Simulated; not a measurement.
# BGeH (triplet): PBE, BLYP, r2SCAN, B97M-V, PBE0, B3LYP over vertical spin and charge gaps, def2-QZVPP

How well do these functionals follow the top wave-function level for BGeH (triplet) over vertical spin and charge gaps?

Program: an electronic-structure code, Gaussian basis. Level of theory: def2-QZVPP, all electrons in the functionals. These are calculated values, not measurements.

The runs, in order: PBE, BLYP, r2SCAN, B97M-V, PBE0, B3LYP, at charge 0, triplet; charge 0, singlet; charge 0, quintet; charge 1, doublet; charge 1, quartet.

10 further runs of the same task are left out: 10 set aside as unsound or not needed.

### Step 1. What is computed

The geometry is a PBE0/def2-TZVP stationary point (not a proven minimum). No spin-orbit coupling is included. The filled d shell of Ge may be among the frozen orbitals whatever the setting's name suggests; the logs give the count.

3 atoms, charge 0, spin multiplicity 3.

Atoms are counted from 1 here; the program's logs count them from 0.

Bond lengths: Ge1–B2 1.940 Å, B2–H3 1.189 Å. Angles: Ge1–B2–H3 180.0°.

No dispersion term is added; B97M-V holds VV10 nonlocal correlation. B3LYP takes the VWN-RPA correlation.

The geometry shown and the zero of energy belong to the point charge 0, triplet. The yardstick, RCCSD(T), and other wave-function levels (R restricted, U unrestricted, valence and pair active spaces) come from earlier runs.

### Step 2. PBE, charge 0, triplet

Contents of in.yaml:

```yaml
crystal:
  periodic: [false, false, false]
  atoms:
    - {symbol: Ge, position_ang: [0.000000, 0.000000, 1.689721]}
    - {symbol: B, position_ang: [0.000000, 0.000000, -0.250601]}
    - {symbol: H, position_ang: [0.000000, 0.000000, -1.439120]}
basis:
  gaussian: {orbitals: "def2-QZVPP.json"}
magnetization: {spin_polarized: true, initial_magnetization: 2}
hamiltonian: {xc: {name: PBE}}
output: {orbitals: {seedname: orbitals}}
```

Launch:

```
$ dft run in.yaml --threads 2 --pin off --events-out ev --progress --plain --max-ram 24576MiB --backend cuda --devices 0, --max-vram 18GiB
```

What it wrote, cut to the lines that bear on the results:

```text
Functional definition: PBE
  name "PBE"
  cite "Perdew, Burke & Ernzerhof, Phys. Rev. Lett. 77, 3865 (1996) doi:10.1103/PhysRevLett.77.3865"
  parent pbe
[...]
760 factors; their error is unknown
[...]
mean field -57199.49697117 eV, -2102.0427424791 hartree, gradient 8.9e-6 eV, S^2 2.006072; 4 other end points of the search recorded, 0 dependent functions left out
reference -57199.49701077 eV, -2102.0427439341 hartree; 20, 18 occupied and 156, 158 virtual orbitals, 760 factors
Total energy: -57199.49701077 eV, -2102.0427439341 hartree
```

Run time: 5.5 s. Hardware: 1 × H100 (card shared with other runs) with 2 threads of AMD EPYC 7R13, shared host; peak host memory 0.81 GiB.

From the report: ⟨S²⟩ of the determinant 2.006 (pure triplet: 2.00).

### Step 3. PBE, charge 0, singlet

Edit in.yaml of step 2 so:

```diff
@@ -8,3 +8,3 @@
   gaussian: {orbitals: "def2-QZVPP.json"}
-magnetization: {spin_polarized: true, initial_magnetization: 2}
+magnetization: {spin_polarized: true, initial_magnetization: 0}
 hamiltonian: {xc: {name: PBE}}
```

The command is unchanged.

What it wrote, cut to the lines that bear on the results:

```text
Functional definition: PBE
  name "PBE"
  cite "Perdew, Burke & Ernzerhof, Phys. Rev. Lett. 77, 3865 (1996) doi:10.1103/PhysRevLett.77.3865"
  parent pbe
[...]
760 factors; their error is unknown
[...]
mean field -57199.28770560 eV, -2102.0350521111 hartree, gradient 9.6e-6 eV, S^2 1.005549; 11 other end points of the search recorded, 0 dependent functions left out
reference -57199.28774265 eV, -2102.0350534728 hartree; 19, 19 occupied and 157, 157 virtual orbitals, 760 factors
Total energy: -57199.28774265 eV, -2102.0350534728 hartree
```

Run time: 8 s. Hardware: 1 × H100 (card shared with other runs) with 2 threads of AMD EPYC 7R13, shared host; peak host memory 0.81 GiB.

From the report: ⟨S²⟩ of the determinant 1.006 (pure singlet: 0.00). The determinant is far from a pure spin state, so its energy mixes those of several spin states (harmless only where they are near-degenerate, as at dissociation).

From charge 0, triplet: +4.8 kcal/mol.

### Step 4. PBE, charge 0, quintet

Edit in.yaml of step 3 so:

```diff
@@ -8,3 +8,3 @@
   gaussian: {orbitals: "def2-QZVPP.json"}
-magnetization: {spin_polarized: true, initial_magnetization: 0}
+magnetization: {spin_polarized: true, initial_magnetization: 4}
 hamiltonian: {xc: {name: PBE}}
```

The command is unchanged.

What it wrote, cut to the lines that bear on the results:

```text
Functional definition: PBE
  name "PBE"
  cite "Perdew, Burke & Ernzerhof, Phys. Rev. Lett. 77, 3865 (1996) doi:10.1103/PhysRevLett.77.3865"
  parent pbe
[...]
760 factors; their error is unknown
[...]
mean field -57196.03751751 eV, -2101.9156099019 hartree, gradient 1.3e-5 eV, S^2 6.005296; 1 other end points of the search recorded, 0 dependent functions left out
reference -57196.03755956 eV, -2101.9156114471 hartree; 21, 17 occupied and 155, 159 virtual orbitals, 760 factors
Total energy: -57196.03755956 eV, -2101.9156114471 hartree
```

Wall time 6 s (1 × H100 (card shared with other runs) with 2 threads of AMD EPYC 7R13, shared host); peak host memory 0.79 GiB.

From the report: ⟨S²⟩ of the determinant 6.005 (pure quintet: 6.00).

From charge 0, triplet: +79.8 kcal/mol.

### Step 5. PBE, charge 1, doublet

Edit in.yaml of step 4 so:

```diff
@@ -8,3 +8,4 @@
   gaussian: {orbitals: "def2-QZVPP.json"}
-magnetization: {spin_polarized: true, initial_magnetization: 4}
+total_charge: 1
+magnetization: {spin_polarized: true, initial_magnetization: 1}
 hamiltonian: {xc: {name: PBE}}
```

Launched as before.

What it wrote, cut to the lines that bear on the results:

```text
Functional definition: PBE
  name "PBE"
  cite "Perdew, Burke & Ernzerhof, Phys. Rev. Lett. 77, 3865 (1996) doi:10.1103/PhysRevLett.77.3865"
  parent pbe
[...]
760 factors; their error is unknown
[...]
mean field -57190.77353493 eV, -2101.7221621099 hartree, gradient 2.5e-6 eV, S^2 0.753100; 10 other end points of the search recorded, 0 dependent functions left out
reference -57190.77357534 eV, -2101.7221635953 hartree; 19, 18 occupied and 157, 158 virtual orbitals, 760 factors
Total energy: -57190.77357534 eV, -2101.7221635953 hartree
```

Wall time 10 s (1 × H100 (card shared with other runs) with 2 threads of AMD EPYC 7R13, shared host); peak host memory 0.81 GiB.

From the report: ⟨S²⟩ of the determinant 0.753 (pure doublet: 0.75).

From charge 0, triplet: +201.2 kcal/mol.

### Step 6. PBE, charge 1, quartet

Edit in.yaml of step 5 so:

```diff
@@ -9,3 +9,3 @@
 total_charge: 1
-magnetization: {spin_polarized: true, initial_magnetization: 1}
+magnetization: {spin_polarized: true, initial_magnetization: 3}
 hamiltonian: {xc: {name: PBE}}
```

Same command.

What it wrote, cut to the lines that bear on the results:

```text
Functional definition: PBE
  name "PBE"
  cite "Perdew, Burke & Ernzerhof, Phys. Rev. Lett. 77, 3865 (1996) doi:10.1103/PhysRevLett.77.3865"
  parent pbe
[...]
760 factors; their error is unknown
[...]
mean field -57190.13570338 eV, -2101.6987222331 hartree, gradient 3.1e-5 eV, S^2 3.752890; 0 other end points of the search recorded, 0 dependent functions left out
reference -57190.13574723 eV, -2101.6987238446 hartree; 20, 17 occupied and 156, 159 virtual orbitals, 760 factors
Total energy: -57190.13574723 eV, -2101.6987238446 hartree
```

Run time: 7 s. Hardware: 1 × H100 (card shared with other runs) with 2 threads of AMD EPYC 7R13, shared host; peak host memory 0.78 GiB.

From the report: ⟨S²⟩ of the determinant 3.753 (pure quartet: 3.75).

From charge 0, triplet: +215.9 kcal/mol.

### Step 7. BLYP, charge 0, triplet

Edit in.yaml of step 6 so:

```diff
@@ -8,5 +8,3 @@
   gaussian: {orbitals: "def2-QZVPP.json"}
-total_charge: 1
-magnetization: {spin_polarized: true, initial_magnetization: 3}
-hamiltonian: {xc: {name: PBE}}
-output: {orbitals: {seedname: orbitals}}
+magnetization: {spin_polarized: true, initial_magnetization: 2}
+hamiltonian: {xc: {name: BLYP}}
```

Same command.

What it wrote, cut to the lines that bear on the results:

```text
Functional definition: BLYP
  name "BLYP"
  cite "Becke, Phys. Rev. A 38, 3098 (1988) doi:10.1103/PhysRevA.38.3098"
  cite "Lee, Yang & Parr, Phys. Rev. B 37, 785 (1988) doi:10.1103/PhysRevB.37.785"
[...]
760 factors; their error is unknown
[...]
mean field -57210.67709847 eV, -2102.4536045789 hartree, gradient 5.4e-5 eV, S^2 2.004116; 0 other end points of the search recorded, 0 dependent functions left out
reference -57210.67736145 eV, -2102.4536142432 hartree; 20, 18 occupied and 156, 158 virtual orbitals, 760 factors
Total energy: -57210.67736145 eV, -2102.4536142432 hartree
```

Run time: 3.8 s. Hardware: 1 × H100 (card shared with other runs) with 2 threads of AMD EPYC 7R13, shared host; peak host memory 0.78 GiB.

From the report: ⟨S²⟩ of the determinant 2.004 (pure triplet: 2.00).

### Step 8. BLYP, charge 0, singlet

Edit in.yaml of step 7 so:

```diff
@@ -8,3 +8,3 @@
   gaussian: {orbitals: "def2-QZVPP.json"}
-magnetization: {spin_polarized: true, initial_magnetization: 2}
+magnetization: {spin_polarized: true, initial_magnetization: 0}
 hamiltonian: {xc: {name: BLYP}}
```

Same command.

What it wrote, cut to the lines that bear on the results:

```text
Functional definition: BLYP
  name "BLYP"
  cite "Becke, Phys. Rev. A 38, 3098 (1988) doi:10.1103/PhysRevA.38.3098"
  cite "Lee, Yang & Parr, Phys. Rev. B 37, 785 (1988) doi:10.1103/PhysRevB.37.785"
[...]
760 factors; their error is unknown
[...]
mean field -57210.53613029 eV, -2102.4484240942 hartree, gradient 2.2e-5 eV, S^2 1.003813; 11 other end points of the search recorded, 0 dependent functions left out
reference -57210.53639105 eV, -2102.4484336766 hartree; 19, 19 occupied and 157, 157 virtual orbitals, 760 factors
Total energy: -57210.53639105 eV, -2102.4484336766 hartree
```

Wall time 11 s (1 × H100 (card shared with other runs) with 2 threads of AMD EPYC 7R13, shared host); peak host memory 0.8 GiB.

From the report: ⟨S²⟩ of the determinant 1.004 (pure singlet: 0.00). The determinant is far from a pure spin state, so its energy mixes those of several spin states (harmless only where they are near-degenerate, as at dissociation).

From charge 0, triplet: +3.3 kcal/mol.

### Step 9. BLYP, charge 0, quintet

Edit in.yaml of step 8 so:

```diff
@@ -8,3 +8,3 @@
   gaussian: {orbitals: "def2-QZVPP.json"}
-magnetization: {spin_polarized: true, initial_magnetization: 0}
+magnetization: {spin_polarized: true, initial_magnetization: 4}
 hamiltonian: {xc: {name: BLYP}}
```

The command is unchanged.

What it wrote, cut to the lines that bear on the results:

```text
Functional definition: BLYP
  name "BLYP"
  cite "Becke, Phys. Rev. A 38, 3098 (1988) doi:10.1103/PhysRevA.38.3098"
  cite "Lee, Yang & Parr, Phys. Rev. B 37, 785 (1988) doi:10.1103/PhysRevB.37.785"
[...]
760 factors; their error is unknown
[...]
mean field -57206.96029449 eV, -2102.3170145523 hartree, gradient 3.8e-5 eV, S^2 6.003796; 1 other end points of the search recorded, 0 dependent functions left out
reference -57206.96055957 eV, -2102.3170242936 hartree; 21, 17 occupied and 155, 159 virtual orbitals, 760 factors
Total energy: -57206.96055957 eV, -2102.3170242936 hartree
```

It took 8 s on 1 × H100 (card shared with other runs) with 2 threads of AMD EPYC 7R13, shared host; peak host memory 0.79 GiB.

From the report: ⟨S²⟩ of the determinant 6.004 (pure quintet: 6.00).

From charge 0, triplet: +85.7 kcal/mol.

### Step 10. BLYP, charge 1, doublet

Edit in.yaml of step 9 so:

```diff
@@ -8,3 +8,4 @@
   gaussian: {orbitals: "def2-QZVPP.json"}
-magnetization: {spin_polarized: true, initial_magnetization: 4}
+total_charge: 1
+magnetization: {spin_polarized: true, initial_magnetization: 1}
 hamiltonian: {xc: {name: BLYP}}
```

Same command.

What it wrote, cut to the lines that bear on the results:

```text
Functional definition: BLYP
  name "BLYP"
  cite "Becke, Phys. Rev. A 38, 3098 (1988) doi:10.1103/PhysRevA.38.3098"
  cite "Lee, Yang & Parr, Phys. Rev. B 37, 785 (1988) doi:10.1103/PhysRevB.37.785"
[...]
760 factors; their error is unknown
[...]
mean field -57202.21538365 eV, -2102.1426422950 hartree, gradient 1.4e-5 eV, S^2 0.752231; 10 other end points of the search recorded, 0 dependent functions left out
reference -57202.21565790 eV, -2102.1426523736 hartree; 19, 18 occupied and 157, 158 virtual orbitals, 760 factors
Total energy: -57202.21565790 eV, -2102.1426523736 hartree
```

Wall time 8.5 s (1 × H100 (card shared with other runs) with 2 threads of AMD EPYC 7R13, shared host); peak host memory 0.8 GiB.

From the report: ⟨S²⟩ of the determinant 0.752 (pure doublet: 0.75).

From charge 0, triplet: +195.1 kcal/mol.

### Step 11. BLYP, charge 1, quartet

Edit in.yaml of step 10 so:

```diff
@@ -9,3 +9,3 @@
 total_charge: 1
-magnetization: {spin_polarized: true, initial_magnetization: 1}
+magnetization: {spin_polarized: true, initial_magnetization: 3}
 hamiltonian: {xc: {name: BLYP}}
```

Launched as before.

What it wrote, cut to the lines that bear on the results:

```text
Functional definition: BLYP
  name "BLYP"
  cite "Becke, Phys. Rev. A 38, 3098 (1988) doi:10.1103/PhysRevA.38.3098"
  cite "Lee, Yang & Parr, Phys. Rev. B 37, 785 (1988) doi:10.1103/PhysRevB.37.785"
[...]
760 factors; their error is unknown
[...]
mean field -57201.31641388 eV, -2102.1096057653 hartree, gradient 4.0e-6 eV, S^2 3.752108; 0 other end points of the search recorded, 0 dependent functions left out
reference -57201.31668355 eV, -2102.1096156756 hartree; 20, 17 occupied and 156, 159 virtual orbitals, 760 factors
Total energy: -57201.31668355 eV, -2102.1096156756 hartree
```

Wall time 6 s (1 × H100 (card shared with other runs) with 2 threads of AMD EPYC 7R13, shared host); peak host memory 0.78 GiB.

From the report: ⟨S²⟩ of the determinant 3.752 (pure quartet: 3.75).

From charge 0, triplet: +215.9 kcal/mol.

### Step 12. r2SCAN, charge 0, triplet

Edit in.yaml of step 11 so:

```diff
@@ -8,4 +8,3 @@
   gaussian: {orbitals: "def2-QZVPP.json"}
-total_charge: 1
-magnetization: {spin_polarized: true, initial_magnetization: 3}
-hamiltonian: {xc: {name: BLYP}}
+magnetization: {spin_polarized: true, initial_magnetization: 2}
+hamiltonian: {xc: {name: r2SCAN}}
```

The command is unchanged.

What it wrote, cut to the lines that bear on the results:

```text
Functional definition: r2SCAN
  name "r2SCAN"
  cite "Furness, Kaplan, Ning, Perdew & Sun, J. Phys. Chem. Lett. 11, 8208 (2020) doi:10.1021/acs.jpclett.0c02405"
  cite "Furness, Kaplan, Ning, Perdew & Sun, J. Phys. Chem. Lett. 11, 9248 (2020) doi:10.1021/acs.jpclett.0c03077"
  parent r2scan
[...]
760 factors; their error is unknown
[...]
mean field -57208.35997649 eV, -2102.3684519167 hartree, gradient 5.2e-5 eV, S^2 2.012688; 0 other end points of the search recorded, 0 dependent functions left out
reference -57208.35999350 eV, -2102.3684525419 hartree; 20, 18 occupied and 156, 158 virtual orbitals, 760 factors
Total energy: -57208.35999350 eV, -2102.3684525419 hartree
```

It took 4.6 s on 1 × H100 (card shared with other runs) with 2 threads of AMD EPYC 7R13, shared host; peak host memory 0.8 GiB.

From the report: ⟨S²⟩ of the determinant 2.013 (pure triplet: 2.00).

### Step 13. r2SCAN, charge 0, singlet

Edit in.yaml of step 12 so:

```diff
@@ -8,3 +8,3 @@
   gaussian: {orbitals: "def2-QZVPP.json"}
-magnetization: {spin_polarized: true, initial_magnetization: 2}
+magnetization: {spin_polarized: true, initial_magnetization: 0}
 hamiltonian: {xc: {name: r2SCAN}}
```

The command is unchanged.

What it wrote, cut to the lines that bear on the results:

```text
Functional definition: r2SCAN
  name "r2SCAN"
  cite "Furness, Kaplan, Ning, Perdew & Sun, J. Phys. Chem. Lett. 11, 8208 (2020) doi:10.1021/acs.jpclett.0c02405"
  cite "Furness, Kaplan, Ning, Perdew & Sun, J. Phys. Chem. Lett. 11, 9248 (2020) doi:10.1021/acs.jpclett.0c03077"
  parent r2scan
[...]
760 factors; their error is unknown
[...]
mean field -57208.23498908 eV, -2102.3638587142 hartree, gradient 2.9e-5 eV, S^2 1.012405; 10 other end points of the search recorded, 0 dependent functions left out
reference -57208.23500601 eV, -2102.3638593364 hartree; 19, 19 occupied and 157, 157 virtual orbitals, 760 factors
Total energy: -57208.23500601 eV, -2102.3638593364 hartree
```

It took 8 s on 1 × H100 (card shared with other runs) with 2 threads of AMD EPYC 7R13, shared host; peak host memory 0.84 GiB.

From the report: ⟨S²⟩ of the determinant 1.012 (pure singlet: 0.00). The determinant is far from a pure spin state, so its energy mixes those of several spin states (harmless only where they are near-degenerate, as at dissociation).

From charge 0, triplet: +2.9 kcal/mol.

[end of part 1 of 3]
